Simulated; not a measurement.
Program: an electronic-structure code.

Input:

```yaml
crystal:
  lattice:
    - [6.152, 0.0, 0.0]
    - [-3.076, 5.327788, 0.0]
    - [0.0, 0.0, 16.417]
  atoms:
    - { symbol: Si, position: [0.3333333, 0.1666667, 0.0609125] }
    - { symbol: Si, position: [0.15886617, 0.34076777, 0.21623365] }
    - { symbol: C, position: [0.33099687, 0.1685356, 0.18931238] }
    - { symbol: C, position: [0.06049444, 0.43900201, 0.31465312] }
    - { symbol: Si, position: [0.3333333, 0.6666667, 0.0609125] }
    - { symbol: Si, position: [0.16737907, 0.82724281, 0.21829344] }
    - { symbol: C, position: [0.33689803, 0.66973172, 0.17401933] }
    - { symbol: C, position: [0.11563361, 0.68875155, 0.32742695] }
    - { symbol: Si, position: [0.8333333, 0.1666667, 0.0609125] }
    - { symbol: Si, position: [0.67225269, 0.33214976, 0.21838756] }
    - { symbol: C, position: [0.82991909, 0.16282007, 0.17402252] }
    - { symbol: C, position: [0.81072845, 0.38375037, 0.32757142] }
    - { symbol: Si, position: [0.8333333, 0.6666667, 0.0609125] }
    - { symbol: Si, position: [0.66803566, 0.83163245, 0.21152167] }
    - { symbol: C, position: [0.83820749, 0.66116827, 0.17596708] }
    - { symbol: C, position: [0.72929083, 0.76988661, 0.31242898] }
    - { symbol: Si, position: [0.83935005, 0.66036957, 0.39344629] }
basis:
  ecutwfc: 420.0
kpoints:
  mp_grid: { grid: [4, 4, 1] }
hamiltonian:
  xc: pbe
  pseudopotentials: { kind: paw, paw: { folder: soft_1 } }
scf:
  occupations: { method: gaussian, width: 0.15 }
  lower_state_search: "off"
  max_iter: 2
neb:
  images: 7
  f_tol: 0.05
  initial_path: idpp
  max_iterations: 8
  constraints: [{ sites: [0, 4, 8, 12] }]
  final_atoms:
    - { symbol: Si, position: [0.3333333, 0.1666667, 0.0609125] }
    - { symbol: Si, position: [0.16803567, 0.33163248, 0.21152167] }
    - { symbol: C, position: [0.3382075, 0.1611683, 0.17596708] }
    - { symbol: C, position: [0.22929084, 0.26988664, 0.31242898] }
    - { symbol: Si, position: [0.3333333, 0.6666667, 0.0609125] }
    - { symbol: Si, position: [0.1722527, 0.83214979, 0.21838756] }
    - { symbol: C, position: [0.3299191, 0.6628201, 0.17402252] }
    - { symbol: C, position: [0.31072846, 0.8837504, 0.32757142] }
    - { symbol: Si, position: [0.8333333, 0.1666667, 0.0609125] }
    - { symbol: Si, position: [0.66737908, 0.32724284, 0.21829344] }
    - { symbol: C, position: [0.83689804, 0.16973175, 0.17401933] }
    - { symbol: C, position: [0.61563362, 0.18875158, 0.32742695] }
    - { symbol: Si, position: [0.8333333, 0.6666667, 0.0609125] }
    - { symbol: Si, position: [0.65886618, 0.8407678, 0.21623365] }
    - { symbol: C, position: [0.83099688, 0.66853563, 0.18931238] }
    - { symbol: C, position: [0.56049445, 0.93900204, 0.31465312] }
    - { symbol: Si, position: [1.33935006, 1.1603696, 0.39344629] }
  order_check: true
```

Command:

```bash
$ dft run input.yaml --threads 2 --pin off --max-ram 5120MiB --backend cpu --events-out ev --progress --plain --runs-dir out
```

Problem. Does this input run?

Solution. The run did not converge.

```
[...]
Error: did not converge after 2 iterations: dr2 = 1.04e2 (threshold 1.00e-7), under the density mixer `msr1`, which `scf.mixing.algorithm: auto` chose by the deck's other keys (type `scf.mixing.algorithm: msr1` to keep it); raise `scf.max_iter`, which need not help a stalled SCF, or adjust the mixing (`scf.mixing`) or, under a smearing, its width (`scf.occupations.width`, in either direction: another width is another result); this run sums exchange and correlation on more points than the dense …
```

The run behind this (17 atoms in its input, 2 SCF iterations) lasted 7.2 s of wall time on 2 threads of Arm Neoverse V1, with a peak memory of 0.73 GiB. The host was shared, so the time is rough. The program was a development build.
